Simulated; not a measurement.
# Sr in [Kr] 5s2: an all-electron calculation

Wanted: eigenvalues, radial structure and energy terms of neutral strontium.

Program: a radial shooting solver on a logarithmic mesh, Libxc functionals. Level of theory: scalar-relativistic Kohn-Sham, exchange-only PBE, spin-polarised, spherical densities, finite nucleus. These are calculated values, not measurements, unless marked.

## 1. The system

* element: strontium (Z = 38)
* charge: 0
* electrons: 38
* configuration: [Kr] 5s2
* nuclear rms radius: 4.224 fm

The outer shells:

Sr
```
[Kr] core
5s [↑↓]
```

## 2. Self-consistent calculation

Settings of this run:

```text
Z 38
configuration [Kr] 5s2
relativity scalar-relativistic
functional pbe,
spin polarised
nucleus finite rms 4.224 fm
c 137.035999084
```

Run with:

```
$ python run_ks.py task.json out
```

This one command runs every case of the session in turn.

What does the calculation give?

As calculated:

| quantity | value |
| --- | --- |
| total energy | -3177.61760 hartree |
| exchange-correlation share of it | 3.24 % |
| −T/E | 1.0260 |
| highest occupied level | 5s, -2.938 eV |
| most extended occupied level | 5s up, <r> = 4.45 bohr |
| radius at density 0.001 e/bohr³ | 5.25 bohr |
| maxima of the radial density | 3 |
| ionisation energy, NIST | 5.695 (exp.) eV |

What this shows: The radial density shows 3 maxima for 5 occupied principal shells; where shells overlap, one shows as a shoulder or not at all. −T/E is 1.026: with relativity the kinetic term as defined here no longer equals −E. Minus the highest eigenvalue, 2.938 eV, is 52 % of the tabulated ionisation energy (5.695 eV); the potential of a semilocal functional falls off too fast, so its top eigenvalue is too shallow. 

**Sources of the measured values.**

From NIST: ionisation energy of Sr 5.69487 eV.

Time and hardware: the run behind this took 0.26 s (wall time) on one thread of Arm Neoverse N1. The host was shared, so the time is rough.
